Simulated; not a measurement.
**C₃H₉As: a spread of methods and bases**

How do the results and run time of C₃H₉As respond when the settings are drawn wide?

Method: the settings change from run to run; program: unnamed code, Gaussian basis.

## (1) The relaxed structure

An earlier PBE0-D4 in a triple-zeta def2 set relaxation fixed the geometry.

SMILES `CCC[AsH2]`, 13 atoms, charge 0, spin multiplicity 1.

Atoms are counted from 1 here; the program's logs count them from 0.

Bond lengths: C1–C2 1.521 Å, C1–H5 1.094 Å, C1–H6 1.093 Å, C1–H7 1.094 Å, C2–C3 1.517 Å, C2–H8 1.095 Å, C2–H9 1.095 Å, C3–As4 1.975 Å, C3–H10 1.095 Å, C3–H11 1.095 Å, As4–H12 1.525 Å, As4–H13 1.525 Å. Angles: C2–C1–H5 111.1°, C2–C1–H6 111.4°, C2–C1–H7 111.1°, H5–C1–H6 107.7°, H5–C1–H7 107.6°, H6–C1–H7 107.7°, C1–C2–C3 112.6°, C1–C2–H8 109.7°, C1–C2–H9 109.7°, C3–C2–H8 109.3°, C3–C2–H9 109.3°, H8–C2–H9 105.9°, C2–C3–As4 116.3°, C2–C3–H10 110.9°, C2–C3–H11 110.9°, As4–C3–H10 106.0°, As4–C3–H11 105.9°, H10–C3–H11 106.3° and more.

## (2) r2SCAN/def2-TZVP

This run has multiplicity 3, restricted open-shell orbitals, D4 dispersion.

The input, in.yaml:

```yaml
crystal:
  periodic: [false, false, false]
  atoms:
    - {symbol: C, position_ang: [-0.963326, 1.270950, -0.827103]}
    - {symbol: C, position_ang: [-0.439741, 0.275383, 0.196589]}
    - {symbol: C, position_ang: [0.766734, -0.496804, -0.304239]}
    - {symbol: As, position_ang: [1.534496, -1.824733, 0.939682]}
    - {symbol: H, position_ang: [-1.266149, 0.766152, -1.748673]}
    - {symbol: H, position_ang: [-1.830273, 1.815518, -0.445333]}
    - {symbol: H, position_ang: [-0.197307, 2.005819, -1.089792]}
    - {symbol: H, position_ang: [-1.233256, -0.429034, 0.467038]}
    - {symbol: H, position_ang: [-0.175138, 0.799672, 1.120785]}
    - {symbol: H, position_ang: [1.585201, 0.183005, -0.561235]}
    - {symbol: H, position_ang: [0.525092, -1.046914, -1.219165]}
    - {symbol: H, position_ang: [0.196962, -2.446804, 1.328256]}
    - {symbol: H, position_ang: [1.517204, -0.906910, 2.157990]}
basis:
  gaussian: {orbitals: def2-TZVP}
magnetization: {spin_polarized: false, initial_magnetization: 2}
hamiltonian: {xc: {name: r2SCAN}, dispersion: d4}
```

Started as:

```bash
> dft run in.yaml --threads 4 --pin off --events-out ev --progress --plain --max-ram 10444MiB
```

Output:

```text
Functional definition: r2SCAN
  name "r2SCAN"
  cite "Furness, Kaplan, Ning, Perdew & Sun, J. Phys. Chem. Lett. 11, 8208 (2020) doi:10.1021/acs.jpclett.0c02405"
  cite "Furness, Kaplan, Ning, Perdew & Sun, J. Phys. Chem. Lett. 11, 9248 (2020) doi:10.1021/acs.jpclett.0c03077"
  parent r2scan
  parameter k0 = 0.174
  parameter k1 = 0.065
  parameter a1 = 4.9479
  exchange = r2scan_x(k0 = k0, k1 = k1, a1 = a1)
  correlation = r2scan_c
1309 factors; their error is unknown
mean field evaluation 1: about -64076.5548 eV, gradient 7.8e1 eV
mean field evaluation 2: about -63997.4146 eV, gradient 1.7e2 eV
mean field evaluation 4: about -64082.8619 eV, gradient 4.0e1 eV
mean field evaluation 8: about -64092.5634 eV, gradient 7.1e-1 eV
mean field evaluation 16: about -64092.5335 eV, gradient 2.5e-3 eV
mean field evaluation 32: about -64092.5335 eV, gradient 3.3e-4 eV
mean field evaluation 64: about -64092.2760 eV, gradient 7.7e-2 eV
mean field evaluation 96: about -64090.5316 eV, gradient 6.0e0 eV
mean field -64092.53353293 eV, -2355.3571638555 hartree, gradient 2.9e-6 eV, S^2 2.000000; 8 other end points of the search recorded, 0 dependent functions left out
reference -64092.53354817 eV, -2355.3571644157 hartree; 31, 29 occupied and 164, 166 virtual orbitals, 1309 factors
Total energy: -64092.59642419 eV, -2355.3594750670 hartree
```

It took 8.5 s on 4 threads of AMD EPYC 9R45, shared host; peak memory 0.69 GiB.

## (3) PBE-QIDH/pcseg-2

Set apart from the defaults: density fitting with cc-pVTZ-jkfit, relativity set to none.

in.yaml: that of step 2 with these lines changed.

```diff
@@ -17,4 +17,4 @@
 basis:
-  gaussian: {orbitals: def2-TZVP}
-magnetization: {spin_polarized: false, initial_magnetization: 2}
-hamiltonian: {xc: {name: r2SCAN}, dispersion: d4}
+  gaussian: {orbitals: pcseg-2, fitting: {mean_field: cc-pVTZ-jkfit}}
+hamiltonian: {xc: {name: PBE-QIDH}, pseudopotentials: {relativity: none}}
+output: {forces: true}
```

The command is unchanged.

Output, cut to the lines that bear on the results:

```text
Functional definition: PBE-QIDH
  name "PBE-QIDH"
  cite "Brémond, Sancho-García, Pérez-Jiménez & Adamo, J. Chem. Phys. 141, 031101 (2014) doi:10.1063/1.4890314"
  cite "Perdew, Burke & Ernzerhof, Phys. Rev. Lett. 77, 3865 (1996) doi:10.1103/PhysRevLett.77.3865"
[...]
714 factors; integrals over basis functions are off by at most 8.1e-1 eV
[...]
mean field -64072.06073620 eV, -2354.6048024528 hartree, gradient 4.2e-6 eV, S^2 0.000000; 0 other end points of the search recorded, 0 dependent functions left out
12 core orbitals not correlated: weight in the atoms' cores, before any rotation towards them, 1.000 or more for the frozen orbitals, at most 0.000 for the correlated occupied ones
reference -64072.06075308 eV, -2354.6048030732 hartree; 18, 18 occupied and 229, 229 virtual orbitals, 714 factors
second order -22.98916358 eV of doubles, -0.00000000 eV of singles
[...]
Atom 3 at     1.534496    -1.824733     0.939682 Å, force    -0.404863     0.267934     0.146198 eV/Å
Atom 4 at    -1.266149     0.766152    -1.748673 Å, force     0.065693     0.089057     0.188880 eV/Å
Atom 5 at    -1.830273     1.815518    -0.445333 Å, force     0.171534    -0.111540    -0.068637 eV/Å
Atom 6 at    -0.197307     2.005819    -1.089792 Å, force    -0.143862    -0.153760     0.059994 eV/Å
Atom 7 at    -1.233256    -0.429034     0.467038 Å, force     0.160445     0.132482    -0.061491 eV/Å
Atom 8 at    -0.175138     0.799672     1.120785 Å, force    -0.042485    -0.102968    -0.186424 eV/Å
Atom 9 at     1.585201     0.183005    -0.561235 Å, force    -0.155589    -0.116131     0.053381 eV/Å
Atom 10 at     0.525092    -1.046914    -1.219165 Å, force     0.032458     0.102569     0.170119 eV/Å
Atom 11 at     0.196962    -2.446804     1.328256 Å, force     0.241582     0.089041    -0.080313 eV/Å
Atom 12 at     1.517204    -0.906910     2.157990 Å, force     0.028196    -0.160316    -0.215142 eV/Å
Dipole moment:    -0.155137     0.178164    -0.083513 e Å
```

Run time: 3.2 s. Hardware: 4 threads of AMD EPYC 9R45, shared host; peak memory 0.71 GiB.

Largest force 0.507 eV/Å, dipole 1.20 D.

## (4) B2PLYP/6-31G*

Options: charge +1, multiplicity 2, high accuracy.

in.yaml: that of step 3 with these lines changed.

```diff
@@ -17,4 +17,6 @@
 basis:
-  gaussian: {orbitals: pcseg-2, fitting: {mean_field: cc-pVTZ-jkfit}}
-hamiltonian: {xc: {name: PBE-QIDH}, pseudopotentials: {relativity: none}}
-output: {forces: true}
+  gaussian: {orbitals: "6-31G*"}
+total_charge: 1
+magnetization: {spin_polarized: true, initial_magnetization: 1}
+hamiltonian: {xc: {name: B2PLYP}}
+accuracy: high
```

Same command.

Output, cut to the lines that bear on the results:

```text
Functional definition: B2PLYP
  name "B2PLYP"
  cite "Grimme, J. Chem. Phys. 124, 034108 (2006) doi:10.1063/1.2148954"
  cite "Becke, Phys. Rev. A 38, 3098 (1988) doi:10.1103/PhysRevA.38.3098"
  cite "Lee, Yang & Parr, Phys. Rev. B 37, 785 (1988) doi:10.1103/PhysRevB.37.785"
[...]
2254 factors; integrals over basis functions are off by at most 5.5e-9 eV
[...]
mean field -64061.60520702 eV, -2354.2205688423 hartree, gradient 6.1e-8 eV, S^2 0.755480; 1 other end points of the search recorded, 0 dependent functions left out
12 core orbitals not correlated: weight in the atoms' cores, before any rotation towards them, 1.000 or more for the frozen orbitals, at most 0.000 for the correlated occupied ones
reference -64061.60523164 eV, -2354.2205697473 hartree; 18, 17 occupied and 68, 69 virtual orbitals, 2254 factors
second order -21.18555646 eV of doubles, -0.00000000 eV of singles
Total energy: -64067.32533189 eV, -2354.4307795541 hartree
```

Run time: 2.7 s. Hardware: 4 threads of AMD EPYC 9R45, shared host; peak memory 0.75 GiB.

⟨S²⟩ 0.755.

## (5) HSE06/cc-pVDZ

Options: coordinates scaled by 1.05, finite nuclei, the search for lower states set to full.

The input, in.yaml:

```yaml
crystal:
  periodic: [false, false, false]
  atoms:
    - {symbol: C, position_ang: [-1.011492, 1.334498, -0.868458]}
    - {symbol: C, position_ang: [-0.461728, 0.289152, 0.206419]}
    - {symbol: C, position_ang: [0.805070, -0.521644, -0.319451]}
    - {symbol: As, position_ang: [1.611221, -1.915970, 0.986666]}
    - {symbol: H, position_ang: [-1.329456, 0.804460, -1.836106]}
    - {symbol: H, position_ang: [-1.921787, 1.906294, -0.467600]}
    - {symbol: H, position_ang: [-0.207172, 2.106110, -1.144281]}
    - {symbol: H, position_ang: [-1.294919, -0.450485, 0.490390]}
    - {symbol: H, position_ang: [-0.183895, 0.839655, 1.176825]}
    - {symbol: H, position_ang: [1.664462, 0.192156, -0.589297]}
    - {symbol: H, position_ang: [0.551347, -1.099260, -1.280123]}
    - {symbol: H, position_ang: [0.206810, -2.569145, 1.394669]}
    - {symbol: H, position_ang: [1.593064, -0.952256, 2.265889]}
basis:
  gaussian: {orbitals: cc-pVDZ, nuclear_model: gaussian}
hamiltonian: {xc: {name: HSE06}}
scf: {lower_state_search: full}
output: {forces: true}
```

Launched as before.

Output, cut to the lines that bear on the results:

```text
Functional definition: HSE06
  name "HSE06"
  cite "Heyd, Scuseria & Ernzerhof, J. Chem. Phys. 118, 8207 (2003) doi:10.1063/1.1564060"
  cite "Krukau, Vydrov, Izmaylov & Scuseria, J. Chem. Phys. 125, 224106 (2006) doi:10.1063/1.2404663"
  cite "Heyd & Scuseria, J. Chem. Phys. 120, 7274 (2004) doi:10.1063/1.1668634"
  cite "Ernzerhof & Perdew, J. Chem. Phys. 109, 3313 (1998) doi:10.1063/1.476928"
  cite "Perdew, Burke & Ernzerhof, Phys. Rev. Lett. 77, 3865 (1996) doi:10.1103/PhysRevLett.77.3865"
  parent pbe
[...]
  # The whole range is PBE's own exchange, as in plane waves. The composition of these papers is wPBEh.
[...]
1115 factors; integrals over basis functions are off by at most 1.0e-3 eV
100 factors; integrals over basis functions are off by at most 5.3e-7 eV
[...]
Atom 3 at     1.611221    -1.915970     0.986666 Å, force    -1.322908     0.945892     0.348750 eV/Å
Atom 4 at    -1.329456     0.804460    -1.836106 Å, force     0.392175     0.602878     1.184546 eV/Å
Atom 5 at    -1.921787     1.906294    -0.467600 Å, force     1.104757    -0.723307    -0.431415 eV/Å
Atom 6 at    -0.207172     2.106110    -1.144281 Å, force    -0.944784    -0.947541     0.360637 eV/Å
Atom 7 at    -1.294919    -0.450485     0.490390 Å, force     1.005656     0.873928    -0.400775 eV/Å
Atom 8 at    -0.183895     0.839655     1.176825 Å, force    -0.293494    -0.634545    -1.202994 eV/Å
Atom 9 at     1.664462     0.192156    -0.589297 Å, force    -1.012775    -0.832593     0.369041 eV/Å
Atom 10 at     0.551347    -1.099260    -1.280123 Å, force     0.268193     0.654319     1.163959 eV/Å
Atom 11 at     0.206810    -2.569145     1.394669 Å, force     0.908228     0.487822    -0.275754 eV/Å
Atom 12 at     1.593064    -0.952256     2.265889 Å, force    -0.037613    -0.615786    -0.870758 eV/Å
Dipole moment:    -0.114271     0.140926    -0.079555 e Å
```

Run time: 0.9 s. Hardware: 4 threads of AMD EPYC 9R45, shared host.

Largest force 1.663 eV/Å, dipole 0.95 D.

## (6) B2GP-PLYP/6-31G

Set apart from the defaults: atoms shaken by 0.15 Å, the search for lower states set to light.

The input, in.yaml:

```yaml
crystal:
  periodic: [false, false, false]
  atoms:
    - {symbol: C, position_ang: [-0.655972, 1.415450, -0.798882]}
    - {symbol: C, position_ang: [-0.402133, 0.228258, 0.091966]}
    - {symbol: C, position_ang: [0.975069, -0.199576, -0.261914]}
    - {symbol: As, position_ang: [1.616827, -1.703987, 1.018587]}
    - {symbol: H, position_ang: [-1.307316, 0.622132, -1.733693]}
    - {symbol: H, position_ang: [-1.995968, 1.937102, -0.627926]}
    - {symbol: H, position_ang: [-0.144883, 2.153778, -1.035515]}
    - {symbol: H, position_ang: [-1.190896, -0.342132, 0.461263]}
    - {symbol: H, position_ang: [0.311686, 0.620110, 1.563266]}
    - {symbol: H, position_ang: [1.586719, 0.211823, -0.572898]}
    - {symbol: H, position_ang: [0.459778, -1.122370, -1.615828]}
    - {symbol: H, position_ang: [0.040772, -2.626895, 1.342322]}
    - {symbol: H, position_ang: [1.422274, -0.703865, 2.288566]}
basis:
  gaussian: {orbitals: 6-31G}
hamiltonian: {xc: {name: B2GP-PLYP}}
scf: {lower_state_search: light}
```

The command is unchanged.

Output, cut to the lines that bear on the results:

```text
Functional definition: B2GP-PLYP
  name "B2GP-PLYP"
  cite "Karton, Tarnopolsky, Lamère, Schatz & Martin, J. Phys. Chem. A 112, 12868 (2008) doi:10.1021/jp801805p"
  cite "Becke, Phys. Rev. A 38, 3098 (1988) doi:10.1103/PhysRevA.38.3098"
  cite "Lee, Yang & Parr, Phys. Rev. B 37, 785 (1988) doi:10.1103/PhysRevB.37.785"
[...]
920 factors; integrals over basis functions are off by at most 2.6e-4 eV
[...]
mean field -64048.70761129 eV, -2353.7465909415 hartree, gradient 8.4e-6 eV, S^2 0.000000; 0 other end points of the search recorded, 0 dependent functions left out; unrestricted orbitals would lower it
12 core orbitals not correlated: weight in the atoms' cores, before any rotation towards them, 1.000 or more for the frozen orbitals, at most 0.000 for the correlated occupied ones
reference -64048.70773380 eV, -2353.7465954439 hartree; 18, 18 occupied and 44, 44 virtual orbitals, 920 factors
second order -16.92231726 eV of doubles, -0.00000000 eV of singles
Total energy: -64054.79976802 eV, -2353.9704735720 hartree
```

It took 0.5 s on 4 threads of AMD EPYC 9R45, shared host.

(Part 1 of 2 ends here.)
